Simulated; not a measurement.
# C₄H₁₂FInN₂: a spread of methods and bases, part 2 of 2

Gaussian basis; the settings change from run to run.

### Step 8. LC-wPBE/def2-TZVP

Set apart from the defaults: coordinates scaled by 0.92.

in.yaml reads:

```yaml
crystal:
  periodic: [false, false, false]
  atoms:
    - {symbol: C, position_ang: [1.955249, -1.211759, -0.474375]}
    - {symbol: N, position_ang: [1.216118, -0.351533, -1.157772]}
    - {symbol: C, position_ang: [1.831758, 0.136809, -2.226846]}
    - {symbol: In, position_ang: [-0.248418, 0.509797, -0.463435]}
    - {symbol: F, position_ang: [-0.851452, 1.780647, -1.598652]}
    - {symbol: N, position_ang: [-1.425560, 0.252208, 0.921101]}
    - {symbol: C, position_ang: [-1.164936, -0.504275, 1.976157]}
    - {symbol: C, position_ang: [-2.416031, 1.111684, 1.122553]}
    - {symbol: H, position_ang: [2.812179, -0.800628, -0.122109]}
    - {symbol: H, position_ang: [2.221582, -1.993554, -1.059199]}
    - {symbol: H, position_ang: [1.451924, -1.586542, 0.311049]}
    - {symbol: H, position_ang: [2.064265, -0.607267, -2.871923]}
    - {symbol: H, position_ang: [2.696333, 0.610563, -1.992987]}
    - {symbol: H, position_ang: [1.243311, 0.790382, -2.711699]}
    - {symbol: H, position_ang: [-0.432152, -1.164901, 1.783108]}
    - {symbol: H, position_ang: [-1.983852, -1.035882, 2.242359]}
    - {symbol: H, position_ang: [-0.886109, 0.035307, 2.787636]}
    - {symbol: H, position_ang: [-3.274317, 0.619195, 1.333639]}
    - {symbol: H, position_ang: [-2.576782, 1.671099, 0.304217]}
    - {symbol: H, position_ang: [-2.233110, 1.738650, 1.897179]}
basis:
  gaussian: {orbitals: def2-TZVP}
hamiltonian: {xc: {name: LC-wPBE}}
output: {forces: true}
```

Run with:

```
$ dft run in.yaml --threads 4 --pin off --events-out ev --progress --plain --max-ram 66560MiB --backend cuda --devices 0, --max-vram 37GiB
```

The program printed, cut to the lines that bear on the results:

```text
Functional definition: LC-wPBE
  name "LC-wPBE"
  cite "Vydrov & Scuseria, J. Chem. Phys. 125, 234109 (2006) doi:10.1063/1.2409292"
  cite "Heyd & Scuseria, J. Chem. Phys. 120, 7274 (2004) doi:10.1063/1.1668634"
  cite "Ernzerhof & Perdew, J. Chem. Phys. 109, 3313 (1998) doi:10.1063/1.476928"
  cite "Perdew, Burke & Ernzerhof, Phys. Rev. Lett. 77, 3865 (1996) doi:10.1103/PhysRevLett.77.3865"
  parent pbe
[...]
2102 factors; their error is unknown
731 factors; integrals over basis functions are off by at most 9.9e-6 eV
[...]
mean field -15209.77406005 eV, -558.9488871519 hartree, gradient 2.7e-5 eV, S^2 0.000000; 0 other end points of the search recorded, 0 dependent functions left out
[...]
reference -15209.77406007 eV, -558.9488871523 hartree; 40, 40 occupied and 299, 299 virtual orbitals, 2102 factors
Total energy: -15209.77406007 eV, -558.9488871523 hartree
[...]
Atom 10 at     1.451924    -1.586542     0.311049 Å, force    -1.681960    -1.592170     3.042060 eV/Å
Atom 11 at     2.064265    -0.607267    -2.871923 Å, force     0.976710    -2.619080    -2.575249 eV/Å
Atom 12 at     2.696333     0.610563    -1.992987 Å, force     3.246418     1.784990     0.714942 eV/Å
Atom 13 at     1.243311     0.790382    -2.711699 Å, force    -2.036236     2.539328    -2.083687 eV/Å
Atom 14 at    -0.432152    -1.164901     1.783108 Å, force     2.747765    -2.618425    -0.465645 eV/Å
Atom 15 at    -1.983852    -1.035882     2.242359 Å, force    -2.948709    -2.094020     1.191176 eV/Å
Atom 16 at    -0.886109     0.035307     2.787636 Å, force     1.029047     1.884206     3.099426 eV/Å
Atom 17 at    -3.274317     0.619195     1.333639 Å, force    -3.340457    -1.624621     0.814064 eV/Å
Atom 18 at    -2.576782     1.671099     0.304217 Å, force    -0.861640     2.286149    -2.996576 eV/Å
Atom 19 at    -2.233110     1.738650     1.897179 Å, force     0.535738     2.396313     2.866127 eV/Å
Dipole moment:     0.248424    -0.305290     0.404205 e Å
```

Wall time 2.5 s (1 × H100 (card shared with other runs) with 4 threads of AMD EPYC 7R13, shared host); peak host memory 0.93 GiB.

Largest force 5.063 eV/Å, dipole 2.71 D.

### Step 9. B97M-V/def2-mTZVPP

Options: a point charge of -1.00 e beside it, high accuracy.

in.yaml reads:

```yaml
crystal:
  periodic: [false, false, false]
  atoms:
    - {symbol: C, position_ang: [2.125270, -1.317129, -0.515625]}
    - {symbol: N, position_ang: [1.321867, -0.382101, -1.258448]}
    - {symbol: C, position_ang: [1.991042, 0.148705, -2.420484]}
    - {symbol: In, position_ang: [-0.270019, 0.554127, -0.503734]}
    - {symbol: F, position_ang: [-0.925491, 1.935486, -1.737665]}
    - {symbol: N, position_ang: [-1.549521, 0.274140, 1.001197]}
    - {symbol: C, position_ang: [-1.266235, -0.548125, 2.147997]}
    - {symbol: C, position_ang: [-2.626120, 1.208352, 1.220166]}
    - {symbol: H, position_ang: [3.056716, -0.870248, -0.132727]}
    - {symbol: H, position_ang: [2.414763, -2.166906, -1.151303]}
    - {symbol: H, position_ang: [1.578178, -1.724503, 0.338097]}
    - {symbol: H, position_ang: [2.243766, -0.660073, -3.121656]}
    - {symbol: H, position_ang: [2.930797, 0.663655, -2.166290]}
    - {symbol: H, position_ang: [1.351425, 0.859111, -2.947499]}
    - {symbol: H, position_ang: [-0.469730, -1.266196, 1.938160]}
    - {symbol: H, position_ang: [-2.156361, -1.125958, 2.437346]}
    - {symbol: H, position_ang: [-0.963162, 0.038377, 3.030039]}
    - {symbol: H, position_ang: [-3.559041, 0.673039, 1.449607]}
    - {symbol: H, position_ang: [-2.800850, 1.816412, 0.330671]}
    - {symbol: H, position_ang: [-2.427293, 1.889837, 2.062151]}
basis:
  gaussian: {orbitals: def2-mTZVPP, point_charges: [{charge: -1.00, position_ang: [6.752, -0.984, -0.380]}]}
hamiltonian: {xc: {name: B97M-V}}
accuracy: high
output: {forces: true}
```

Run with:

```
$ dft run in.yaml --threads 4 --pin off --events-out ev --progress --plain --max-ram 66560MiB --backend cpu
```

The program printed, cut to the lines that bear on the results:

```text
Functional definition: B97M-V
  name "B97M-V"
  cite "Mardirossian & Head-Gordon, J. Chem. Phys. 142, 074111 (2015) doi:10.1063/1.4907719"
  cite "Becke, J. Chem. Phys. 107, 8554 (1997) doi:10.1063/1.475007"
  cite "Vydrov & Van Voorhis, J. Chem. Phys. 133, 244103 (2010) doi:10.1063/1.3521275"
  # Of w^i u^j: cxij and so on, Table III.
[...]
  gx(w, u) = cx00 + cx01*u + cx02*u^2 + (cx10 + cx11*u)*w
  gss(w, u) = css00 + css02*u^2 + css10*w + (css32*w^3 + css42*w^4)*u^2
  gos(w, u) = cos00 + cos01*u + cos03*u^3 + cos10*w + cos32*w^3*u^2
[...]
      + integral(e_c_pw_mod_opposite_spin*gos(b97_w_opposite, b97_u_opposite)) + vv10(b, c)
5531 factors; integrals over basis functions are off by at most 5.1e-8 eV
[...]
mean field -15217.08635103 eV, -559.2176088887 hartree, gradient 4.4e-8 eV, S^2 0.000000; 0 other end points of the search recorded, 0 dependent functions left out
[...]
Atom 10 at     1.578178    -1.724503     0.338097 Å, force    -0.017498     0.062687    -0.091687 eV/Å
Atom 11 at     2.243766    -0.660073    -3.121656 Å, force    -0.018888     0.097403     0.135439 eV/Å
Atom 12 at     2.930797     0.663655    -2.166290 Å, force    -0.157551    -0.165033    -0.049921 eV/Å
Atom 13 at     1.351425     0.859111    -2.947499 Å, force     0.027047    -0.091505     0.081529 eV/Å
Atom 14 at    -0.469730    -1.266196     1.938160 Å, force    -0.098707     0.128927     0.012370 eV/Å
Atom 15 at    -2.156361    -1.125958     2.437346 Å, force     0.079459     0.047289    -0.006677 eV/Å
Atom 16 at    -0.963162     0.038377     3.030039 Å, force    -0.024238    -0.074808    -0.079743 eV/Å
Atom 17 at    -3.559041     0.673039     1.449607 Å, force     0.062710     0.068431    -0.001637 eV/Å
Atom 18 at    -2.800850     1.816412     0.330671 Å, force     0.049689    -0.087112     0.107307 eV/Å
Atom 19 at    -2.427293     1.889837     2.062151 Å, force    -0.041971    -0.047504    -0.069839 eV/Å
Dipole moment:     0.660640    -0.473797     0.409578 e Å
```

Wall time 69 s (4 threads of AMD EPYC 7R13, shared host); peak memory 2.5 GiB.

Largest force 0.614 eV/Å, dipole 4.37 D.

### Step 10. All runs side by side

| level | charge | multiplicity | geometry | functions | energy (eV) | time |
| --- | --- | --- | --- | --- | --- | --- |
| B2GP-PLYP/STO-3G | 0 | 1 | shaken | 74 | -164566.245 | 4.1 s |
| SVWN5/def2-mTZVP | 0 | 3 | shaken | 205 | -15117.838 | 16 s |
| SPW92/STO-3G | 0 | 1 | relaxed | 74 | -164366.565 | 1.4 s |
| B3LYP5/def2-SVP | 0 | 1 | relaxed | 184 | -15200.734 | 15 s |
| B2PLYP/STO-3G | 0 | 1 | relaxed | 74 | -167197.735 | 4 s |
| revPBE0/x2c-TZVPPall | 0 | 1 | relaxed | 445 | -170074.550 | 4 s |
| LC-wPBE/def2-TZVP | 0 | 1 | scaled | 339 | -15209.774 | 2.5 s |
| B97M-V/def2-mTZVPP | 0 | 1 | relaxed, point charge | 244 | -15217.086 | 69 s |

### Step 11. Summary of results

This closing draws on all 2 parts.

```
                                         quantity                     value
                                             runs                         8
                                         quickest       SPW92/STO-3G, 1.4 s
                                          slowest  B97M-V/def2-mTZVPP, 69 s
spread of total energies, same state and geometry               154873.8 eV
                  dipole, same state and geometry            1.12 to 3.19 D
```

B97M-V/def2-mTZVPP took 49 times as long as SPW92/STO-3G. The jobs differ in tasks and options as well as level. Total energies at one charge and spin differ by 154874 eV between levels, so only differences within one level mean anything. Some of these runs are scalar-relativistic and others not, which shifts the totals of all-electron atoms past neon by several eV an atom and more; core potentials, where a basis has them, take the core out of the total altogether. At the PBE0-D4/def2-TZVP geometry and in the same state, the sound runs without point charges leave forces up to 5.31 eV/Å (SPW92/STO-3G), against 15.1 eV/Å where the atoms were moved. At that geometry and state the dipole changes by 186 % between the lowest and highest value.
